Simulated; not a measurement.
# MnS (Pm-3m): scan of the Hubbard U from a Python script

Aim: a scan of the Hubbard U, for MnS (Pm-3m), run from a script.

All numbers are computed with the Python package of the program. Level of theory: DFT PBEsol+U+D3(BJ) with three-body term, plane waves, PAW.

### 1 Starting point

The structure is cubic, space group Pm-3m (No. 221). The conventional cell has a = 3.099 Å, b = 3.099 Å, c = 3.099 Å, α = 90.00°, β = 90.00°, γ = 90.00°. Around Mn (site symmetry m-3m) lie 8 S at 2.68 Å. Around S (site symmetry m-3m) lie 8 Mn at 2.68 Å.

The script holds or builds the structure itself.

### 2 The code

Contents of run_plus_u.py:

```python
"""DFT+U scan for MnS."""

import dft as az
import numpy as np


def count_gap(report):
    # lowest empty less highest filled band, counting bands; zero where they overlap
    return max(report.get("gap_by_band_count_ev") or 0.0, 0.0)

cell = (
    az.Lattice.from_parameters(3.09904, 3.09904, 3.09904, alpha=90.0, beta=90.0, gamma=90.0)
    .atom("Mn", (0.5, 0.5, 0.5))
    .atom("S", (0.0, 0.0, 0.0))
    .moments(Mn=2.8)
)

calc = cell.calculation()
calc = calc.occupations("Fermi-Dirac", width=0.05)
calc = calc.spin(az.SpinTreatment.COLLINEAR).functional("pbesol", dispersion="d3bjatm")
calc = calc.kpoints(9, 9, 9)
calc = calc.band_table()
rows = []
for u in [0.0, 1.5, 3.0, 4.5, 6.0]:
    report = calc.hubbard("Mn", "d", u_eff=u).run().report
    shell = report["hubbard"]["n_scf"]
    rows.append((u, count_gap(report), sum(shell) / len(shell), max(abs(m) for m in report["site_moments_mub"]), report["n_iterations"]))
print("      U_eff eV  gap by band count eV  Mn d occupation (projector)  largest moment muB      iterations")
for row in rows:
    print(f"{str(row[0]):>14s}  {row[1]:20.3f}  {row[2]:27.4f}  {row[3]:18.3f}  {row[4]:14d}")
```

### 3 The calls as engine input

The engine receives this input (first run):

```yaml
crystal:
  lattice:
    a: 3.09904
    b: 3.09904
    c: 3.09904
    alpha: 90.0
    beta: 90.0
    gamma: 90.0
  atoms:
    - { symbol: Mn, position: [0.5, 0.5, 0.5] }
    - { symbol: S, position: [0.0, 0.0, 0.0] }
kpoints:
  mp_grid:
    grid: [9, 9, 9]
hamiltonian:
  xc: pbesol
  dispersion: d3bjatm
  hubbard:
    - { species: Mn, l: d, u_eff: 0.0 }
magnetization:
  spin_polarized: true
  per_species:
    Mn: 2.8
scf:
  occupations:
    method: fermi_dirac
    width: 0.05
output:
  eigenvalues: true
```

### 4 The run

On the command line:

```bash
$ python run_plus_u.py
```

Log:

```text
DeckWarning: basis.ecutwfc = 420 eV, auto-derived from the records' recommended cutoffs: set by Mn (normal level)
RunWarning: dispersion: an atom stands within reach of a switch of its C6 between two reference coordination numbers of its element: through that C6 alone, e_disp changes by 0.025 eV or more while the distances to its neighbours run over a stretch of 0.05 Å that contains this geometry (sites counted from 0 in the [...]
      U_eff eV  gap by band count eV  Mn d occupation (projector)  largest moment muB      iterations
           0.0                 0.000                       5.7202               3.308              11
           1.5                 0.000                       5.4899               4.131              15
           3.0                 0.000                       5.3843               4.336              13
           4.5                 0.000                       5.3143               4.441              12
           6.0                 0.000                       5.2613               4.520              12
```

(Warnings from the package without file and line, shortened.)

Wall time 19 s (1 thread of Arm Neoverse V2, shared host); peak memory 0.4 GiB.

### 5 What changed from run to run

The engine's inputs for some of the other runs:

Run 3, against run 1:

```diff
@@ -19 +19 @@
-    - { species: Mn, l: d, u_eff: 0.0 }
+    - { species: Mn, l: d, u_eff: 3.0 }
```

Run 4, against run 1:

```diff
@@ -19 +19 @@
-    - { species: Mn, l: d, u_eff: 0.0 }
+    - { species: Mn, l: d, u_eff: 4.5 }
```

Run 5, against run 1:

```diff
@@ -19 +19 @@
-    - { species: Mn, l: d, u_eff: 0.0 }
+    - { species: Mn, l: d, u_eff: 6.0 }
```

### 6 The engine's runs

The 5 runs, in the order started:

| run | U (eV) | energy (eV/atom) | moment (μB/cell) | SCF cycles | CPU time (s) |
| --- | --- | --- | --- | --- | --- |
| 1 | 0.0 | -2377.1362 | 3.30 | 11 | 4 |
| 2 | 1.5 | -2376.7898 | 4.42 | 15 | 3.8 |
| 3 | 3.0 | -2376.5876 | 4.70 | 13 | 3.3 |
| 4 | 4.5 | -2376.4332 | 4.84 | 12 | 3.3 |
| 5 | 6.0 | -2376.3077 | 4.90 | 12 | 3.6 |

Energies are free energies F = E - TS of the smeared occupations. Totals under unlike functionals or potentials can't be compared directly.

### 7 Summary of results

| quantity | value |
| --- | --- |
| runs compared | 5 |

What this shows: From U = 0 to 6 eV the largest site moment goes from 3.31 to 4.52 μB. The mesh is modest for a metal, so energies can be off by several to tens of meV an atom and pressures by half a GPa or more; differences at equal mesh fare better. With one magnetic atom the cell can hold only ferromagnetic order. This cell is a computed structure, which may not be the phase found in nature. Shell occupations and the effect of U depend on the projectors; a run with no .spin step is spin-unpolarised, and each U may end in a state that isn't the lowest.
